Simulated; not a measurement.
Molecular dynamics of K3Si4Bi4S16

input.yaml

```yaml
accuracy: low
crystal:
  lattice:
    - [6.525192, 0.0, 0.0]
    - [0.0, 6.76565, 0.0]
    - [-5.153623, 0.0, 16.479357]
  atoms:
    - { symbol: K, position: [0.7229888, 0.7500403, 0.4653757] }
    - { symbol: K, position: [0.2770112, 0.2500403, 0.0346243] }
    - { symbol: K, position: [0.7229888, 0.7499597, 0.9653757] }
    - { symbol: Si, position: [0.7908856, 0.2327674, 0.3428721] }
    - { symbol: Si, position: [0.2091144, 0.7327674, 0.1571279] }
    - { symbol: Si, position: [0.2091144, 0.7672326, 0.6571279] }
    - { symbol: Si, position: [0.7908856, 0.2672326, 0.8428721] }
    - { symbol: Bi, position: [0.23768, 0.3044797, 0.2791972] }
    - { symbol: Bi, position: [0.76232, 0.8044797, 0.2208028] }
    - { symbol: Bi, position: [0.76232, 0.6955203, 0.7208028] }
    - { symbol: Bi, position: [0.23768, 0.1955203, 0.7791972] }
    - { symbol: S, position: [0.0127893, 0.9979245, 0.3682483] }
    - { symbol: S, position: [0.9872107, 0.4979245, 0.1317517] }
    - { symbol: S, position: [0.9872107, 0.0020755, 0.6317517] }
    - { symbol: S, position: [0.0127893, 0.5020755, 0.8682483] }
    - { symbol: S, position: [0.5860227, 0.249429, 0.4170686] }
    - { symbol: S, position: [0.4139773, 0.749429, 0.0829314] }
    - { symbol: S, position: [0.4139773, 0.750571, 0.5829314] }
    - { symbol: S, position: [0.5860227, 0.250571, 0.9170686] }
    - { symbol: S, position: [0.9834076, 0.4914867, 0.3576942] }
    - { symbol: S, position: [0.0165924, 0.9914867, 0.1423057] }
    - { symbol: S, position: [0.0165924, 0.5085133, 0.6423057] }
    - { symbol: S, position: [0.9834076, 0.0085133, 0.8576942] }
    - { symbol: S, position: [0.5987169, 0.1862932, 0.2194199] }
    - { symbol: S, position: [0.4012831, 0.6862932, 0.28058] }
    - { symbol: S, position: [0.4012831, 0.8137068, 0.78058] }
    - { symbol: S, position: [0.5987169, 0.3137068, 0.7194199] }
basis:
  ecutwfc: 420.0
kpoints:
  mp_grid: { grid: [2, 2, 1] }
hamiltonian:
  xc: pbe
scf:
  occupations: { method: fermi_dirac, width: 0.05 }
  lower_state_search: "off"
md:
  timestep: 2
  n_steps: 130
  ensemble: nve
  temperature: 1000.0
  initial_velocities: maxwell_boltzmann
  seed: 71871
```

Command:

```bash
$ dft run input.yaml --threads 2 --pin off --max-ram 5120MiB --backend cpu --events-out ev --progress --plain --runs-dir out
```

It starts from an unrelaxed structure (largest force component 0.33 eV/Å).

Output, in part (step lines):

```
md step     0: t =     0.00 fs  T =  1000.0 K  F+E_penalty+E_count = -71194.30840536 eV  E_kin = 3.360760 eV  conserved = -71190.94764538 eV  (14 SCF iters)
md step     1: t =     2.00 fs  T =   994.0 K  F+E_penalty+E_count = -71194.28773496 eV  E_kin = 3.340538 eV  conserved = -71190.94719662 eV  (11 SCF iters)
md step     2: t =     4.00 fs  T =   969.1 K  F+E_penalty+E_count = -71194.20318452 eV  E_kin = 3.256781 eV  conserved = -71190.94640367 eV  (11 SCF iters)
md step     3: t =     6.00 fs  T =   928.6 K  F+E_penalty+E_count = -71194.06628113 eV  E_kin = 3.120889 eV  conserved = -71190.94539208 eV  (11 SCF iters)
md step     4: t =     8.00 fs  T =   877.2 K  F+E_penalty+E_count = -71193.89221682 eV  E_kin = 2.947921 eV  conserved = -71190.94429613 eV  (11 SCF iters)
md step     5: t =    10.00 fs  T =   819.6 K  F+E_penalty+E_count = -71193.69770600 eV  E_kin = 2.754454 eV  conserved = -71190.94325152 eV  (6 SCF iters)
md step     6: t =    12.00 fs  T =   760.7 K  F+E_penalty+E_count = -71193.49881045 eV  E_kin = 2.556428 eV  conserved = -71190.94238237 eV  (4 SCF iters)
md step     7: t =    14.00 fs  T =   704.4 K  F+E_penalty+E_count = -71193.30897060 eV  E_kin = 2.367192 eV  conserved = -71190.94177823 eV  (4 SCF iters)
[... lines left out ...]
md step   130: t =   260.00 fs  T =   513.9 K  F+E_penalty+E_count = -71192.67090860 eV  E_kin = 1.726960 eV  conserved = -71190.94394889 eV  (12 SCF iters)
```

The steps, from the saved trajectory:

```tsv
time (fs)	T (K)	potential energy less start (eV)	conserved less start (meV/atom)
0	1000	0.000	0.00
8	877	0.416	0.12
16	653	1.171	0.23
24	516	1.631	0.21
32	446	1.868	0.19
40	416	1.968	0.21
48	444	1.873	0.19
56	507	1.661	0.15
64	535	1.564	0.12
72	507	1.661	0.18
80	507	1.660	0.15
88	509	1.654	0.13
96	465	1.803	0.14
104	388	2.062	0.19
112	351	2.185	0.21
120	392	2.048	0.19
128	476	1.764	0.17
136	556	1.497	0.16
144	607	1.324	0.13
152	578	1.421	0.09
160	449	1.858	0.21
168	419	1.959	0.23
176	520	1.616	0.11
184	546	1.528	0.11
192	464	1.805	0.18
200	401	2.021	0.24
208	465	1.803	0.21
216	594	1.367	0.13
224	647	1.190	0.11
232	590	1.383	0.15
240	512	1.646	0.21
248	517	1.629	0.17
256	535	1.566	0.11
```

All steps were run. The conserved energy stayed within 0.26 meV per atom of its start (net change 0.14 meV per atom), so the integration is sound. Over the second half the temperature averaged 0.52 of the 1000 K drawn at the start: a run that starts near a minimum puts about half its kinetic energy into the potential. A run of 0.26 ps of so small a system gives no equilibrium averages. Limits of this set-up: coarse k mesh, odd electron count without spin, no spin, though dangling bonds at a vacancy may carry it, a small cell, in which the defect meets its images, a typed lattice constant that wasn't relaxed here, low accuracy level.

Mean squared displacements from the first frame to the last, about the centre of mass: K 0.13 Å², Si 0.05 Å², Bi 0.08 Å², S 0.10 Å².

Last frame:

```xyz
27
Lattice="6.5252 0.0000 0.0000 0.0000 6.7656 0.0000 -5.1536 0.0000 16.4794" Properties=species:S:1:pos:R:3
K 2.151 5.136 7.462
K 1.796 1.956 0.326
K -0.182 4.702 15.773
Si 3.452 1.753 5.529
Si 0.749 4.850 2.425
Si -2.213 5.100 10.860
Si 0.761 1.863 13.781
Bi 0.280 1.635 4.656
Bi 3.862 5.502 3.721
Bi 1.033 4.839 11.970
Bi -2.454 1.458 12.930
S -1.741 6.957 6.018
S 5.984 3.155 2.212
S 2.822 -0.201 10.469
S -4.429 3.288 14.351
S 1.787 1.889 6.992
S 2.473 5.088 1.268
S -0.461 5.071 9.805
S -0.901 2.063 14.993
S 4.902 3.285 5.662
S -0.632 6.463 1.974
S -3.275 3.338 10.465
S 1.940 0.051 14.045
S 2.898 1.469 3.494
S 1.235 5.177 4.496
S -1.523 5.499 12.780
S -0.055 2.192 11.771
```

Time of the run: 15 min on 2 threads of AMD EPYC 7B13 (Zen 3), on a shared host, peak memory 1.7 GiB.
